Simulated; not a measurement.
**Molecular dynamics of Si₁₂C₁₂Cl**

The input (input.yaml):

```yaml
accuracy: low
crystal:
  lattice:
    - [6.163143, 0.0, 0.0]
    - [3.081571, 5.337438, 0.0]
    - [0.0, 0.0, 16.661208]
  atoms:
    - { symbol: Si, position: [0.0, 0.0, 0.0600197] }
    - { symbol: C, position: [0.1666667, 0.1666667, 0.0977734] }
    - { symbol: Si, position: [0.0, 0.5, 0.0600197] }
    - { symbol: C, position: [0.1666667, 0.6666667, 0.0977734] }
    - { symbol: Si, position: [0.5, 0.0, 0.0600197] }
    - { symbol: C, position: [0.6666667, 0.1666667, 0.0977734] }
    - { symbol: Si, position: [0.5, 0.5, 0.0600197] }
    - { symbol: C, position: [0.6666667, 0.6666667, 0.0977734] }
    - { symbol: Si, position: [0.66631537, 0.66684576, 0.21570073] }
    - { symbol: C, position: [0.83407043, 0.83242359, 0.24887559] }
    - { symbol: Si, position: [0.66701411, 0.16649612, 0.21554367] }
    - { symbol: C, position: [0.83407017, 0.33351291, 0.2488755] }
    - { symbol: Si, position: [0.16738041, 0.66684273, 0.21569879] }
    - { symbol: C, position: [0.33370418, 0.83315131, 0.24801172] }
    - { symbol: Si, position: [0.16738054, 0.16578372, 0.21569899] }
    - { symbol: C, position: [0.33297148, 0.33351789, 0.2488772] }
    - { symbol: Si, position: [0.33956301, 0.33022414, 0.36904254] }
    - { symbol: C, position: [0.50084037, 0.49922345, 0.39290495] }
    - { symbol: Si, position: [0.33393808, 0.83303714, 0.37300095] }
    - { symbol: C, position: [0.50084045, 0.99994824, 0.39290552] }
    - { symbol: Si, position: [0.83108865, 0.33023152, 0.36906082] }
    - { symbol: C, position: [0.00061313, 0.49969994, 0.39938744] }
    - { symbol: Si, position: [0.8310884, 0.83869207, 0.36906085] }
    - { symbol: C, position: [0.0001186, -5.282e-05, 0.39288211] }
    - { symbol: Cl, position: [0.0007059, 0.49965394, 0.50872726] }
basis:
  ecutwfc: 420.0
kpoints:
  mp_grid: { grid: [2, 2, 1] }
hamiltonian:
  xc: pbe
  dispersion: d3bj
  pseudopotentials: { kind: paw, paw: { folder: soft_1 } }
scf:
  occupations: { method: fermi_dirac, width: 0.05 }
  lower_state_search: "off"
md:
  timestep: 1
  n_steps: 80
  ensemble: nvt_langevin
  temperature: 1200.0
  initial_velocities: maxwell_boltzmann
  seed: 301178
  friction: 0.01
  constraints: [{ sites: [0, 1, 2, 3, 4, 5, 6, 7] }]
```

Run as:

```bash
$ dft run input.yaml --threads 1 --pin off --max-ram 3072MiB --backend cpu --events-out ev --progress --plain --runs-dir out
```

It starts from a relaxed structure.

Output, in part (one step line in 2):

```
md step     0: t =     0.00 fs  T =  1200.0 K  F+E_penalty+E_count = -11717.52365767 eV  E_kin = 2.636904 eV  (16 SCF iters)
md step     2: t =     2.00 fs  T =  1160.5 K  F+E_penalty+E_count = -11717.38169925 eV  E_kin = 2.550039 eV  (12 SCF iters)
md step     4: t =     4.00 fs  T =  1082.6 K  F+E_penalty+E_count = -11716.97491024 eV  E_kin = 2.378966 eV  (12 SCF iters)
md step     6: t =     6.00 fs  T =   890.6 K  F+E_penalty+E_count = -11716.40456514 eV  E_kin = 1.957004 eV  (9 SCF iters)
md step     8: t =     8.00 fs  T =   708.5 K  F+E_penalty+E_count = -11715.86938237 eV  E_kin = 1.556781 eV  (8 SCF iters)
md step    10: t =    10.00 fs  T =   663.8 K  F+E_penalty+E_count = -11715.59753015 eV  E_kin = 1.458626 eV  (11 SCF iters)
md step    12: t =    12.00 fs  T =   644.1 K  F+E_penalty+E_count = -11715.53703183 eV  E_kin = 1.415262 eV  (7 SCF iters)
md step    14: t =    14.00 fs  T =   771.1 K  F+E_penalty+E_count = -11715.62806210 eV  E_kin = 1.694421 eV  (8 SCF iters)
md step    16: t =    16.00 fs  T =   803.9 K  F+E_penalty+E_count = -11715.73303002 eV  E_kin = 1.766579 eV  (8 SCF iters)
md step    18: t =    18.00 fs  T =   865.0 K  F+E_penalty+E_count = -11715.76878190 eV  E_kin = 1.900674 eV  (8 SCF iters)
md step    20: t =    20.00 fs  T =   798.7 K  F+E_penalty+E_count = -11715.76010287 eV  E_kin = 1.755174 eV  (10 SCF iters)
md step    22: t =    22.00 fs  T =   801.6 K  F+E_penalty+E_count = -11715.72602263 eV  E_kin = 1.761545 eV  (8 SCF iters)
md step    24: t =    24.00 fs  T =   772.8 K  F+E_penalty+E_count = -11715.64071997 eV  E_kin = 1.698134 eV  (8 SCF iters)
md step    26: t =    26.00 fs  T =   719.2 K  F+E_penalty+E_count = -11715.53973990 eV  E_kin = 1.580447 eV  (8 SCF iters)
md step    28: t =    28.00 fs  T =   665.5 K  F+E_penalty+E_count = -11715.43607535 eV  E_kin = 1.462346 eV  (8 SCF iters)
md step    30: t =    30.00 fs  T =   551.6 K  F+E_penalty+E_count = -11715.34243723 eV  E_kin = 1.212095 eV  (11 SCF iters)
md step    32: t =    32.00 fs  T =   579.4 K  F+E_penalty+E_count = -11715.30426988 eV  E_kin = 1.273261 eV  (9 SCF iters)
md step    34: t =    34.00 fs  T =   566.8 K  F+E_penalty+E_count = -11715.29048149 eV  E_kin = 1.245588 eV  (8 SCF iters)
md step    36: t =    36.00 fs  T =   693.1 K  F+E_penalty+E_count = -11715.32698109 eV  E_kin = 1.522954 eV  (8 SCF iters)
md step    38: t =    38.00 fs  T =   762.1 K  F+E_penalty+E_count = -11715.40359659 eV  E_kin = 1.674568 eV  (8 SCF iters)
md step    40: t =    40.00 fs  T =   855.9 K  F+E_penalty+E_count = -11715.48121456 eV  E_kin = 1.880836 eV  (12 SCF iters)
md step    42: t =    42.00 fs  T =   900.9 K  F+E_penalty+E_count = -11715.48511624 eV  E_kin = 1.979661 eV  (7 SCF iters)
md step    44: t =    44.00 fs  T =   963.6 K  F+E_penalty+E_count = -11715.38958395 eV  E_kin = 2.117335 eV  (8 SCF iters)
md step    46: t =    46.00 fs  T =   926.3 K  F+E_penalty+E_count = -11715.23634195 eV  E_kin = 2.035378 eV  (8 SCF iters)
md step    48: t =    48.00 fs  T =   921.5 K  F+E_penalty+E_count = -11715.20149900 eV  E_kin = 2.024832 eV  (8 SCF iters)
md step    50: t =    50.00 fs  T =  1130.4 K  F+E_penalty+E_count = -11715.41270792 eV  E_kin = 2.483929 eV  (9 SCF iters)
md step    52: t =    52.00 fs  T =  1457.1 K  F+E_penalty+E_count = -11715.78560988 eV  E_kin = 3.201753 eV  (7 SCF iters)
md step    54: t =    54.00 fs  T =  1645.0 K  F+E_penalty+E_count = -11716.05125394 eV  E_kin = 3.614825 eV  (7 SCF iters)
md step    56: t =    56.00 fs  T =  1578.4 K  F+E_penalty+E_count = -11716.01254609 eV  E_kin = 3.468353 eV  (8 SCF iters)
md step    58: t =    58.00 fs  T =  1391.6 K  F+E_penalty+E_count = -11715.64382659 eV  E_kin = 3.057914 eV  (8 SCF iters)
md step    60: t =    60.00 fs  T =  1168.6 K  F+E_penalty+E_count = -11715.16431148 eV  E_kin = 2.567887 eV  (10 SCF iters)
md step    62: t =    62.00 fs  T =  1066.0 K  F+E_penalty+E_count = -11714.78895523 eV  E_kin = 2.342447 eV  (7 SCF iters)
md step    64: t =    64.00 fs  T =   973.1 K  F+E_penalty+E_count = -11714.61952455 eV  E_kin = 2.138354 eV  (7 SCF iters)
md step    66: t =    66.00 fs  T =   957.3 K  F+E_penalty+E_count = -11714.67423588 eV  E_kin = 2.103575 eV  (7 SCF iters)
md step    68: t =    68.00 fs  T =  1043.4 K  F+E_penalty+E_count = -11714.89491420 eV  E_kin = 2.292890 eV  (7 SCF iters)
md step    70: t =    70.00 fs  T =  1263.3 K  F+E_penalty+E_count = -11715.13363283 eV  E_kin = 2.776013 eV  (10 SCF iters)
md step    72: t =    72.00 fs  T =  1438.3 K  F+E_penalty+E_count = -11715.27999982 eV  E_kin = 3.160549 eV  (7 SCF iters)
md step    74: t =    74.00 fs  T =  1542.6 K  F+E_penalty+E_count = -11715.22935158 eV  E_kin = 3.389754 eV  (6 SCF iters)
md step    76: t =    76.00 fs  T =  1350.3 K  F+E_penalty+E_count = -11714.94210528 eV  E_kin = 2.967190 eV  (8 SCF iters)
md step    78: t =    78.00 fs  T =  1226.6 K  F+E_penalty+E_count = -11714.52027344 eV  E_kin = 2.695289 eV  (8 SCF iters)
md step    80: t =    80.00 fs  T =   972.5 K  F+E_penalty+E_count = -11714.13829113 eV  E_kin = 2.136946 eV  (10 SCF iters)
```

The run went to its last step. A run of 0.08 ps of so small a system gives no equilibrium averages. Limits of this set-up: coarse k mesh, thin slab, slab without dipole correction, odd electron count without spin, low accuracy level.

Mean squared displacements from the first frame to the last: Si 0.03 Å², C 0.04 Å², Cl 0.03 Å².

Last frame:

```xyz
25
Lattice="6.1631 0.0000 0.0000 3.0816 5.3374 0.0000 0.0000 0.0000 16.6612" Properties=species:S:1:pos:R:3
Si 0.000 0.000 1.000
C 1.541 0.890 1.629
Si 1.541 2.669 1.000
C 3.082 3.558 1.629
Si 3.082 0.000 1.000
C 4.622 0.890 1.629
Si 4.622 2.669 1.000
C 6.163 3.558 1.629
Si 6.120 3.336 3.653
C 7.694 4.248 4.161
Si 4.639 0.665 3.659
C 6.106 1.580 4.090
Si 3.037 3.452 3.566
C 4.534 4.173 3.885
Si 1.445 0.665 3.632
C 3.141 1.494 4.072
Si 3.000 1.747 5.976
C 4.706 2.787 6.317
Si 4.630 4.396 6.431
C 6.250 5.324 6.510
Si 6.035 1.622 6.226
C 1.652 2.708 6.556
Si 7.716 4.334 6.144
C -0.067 -0.189 6.579
Cl 1.456 2.514 8.438
```

The run took 11 min on 1 thread of Arm Neoverse V2, with other jobs on the host, peak memory 0.82 GiB.
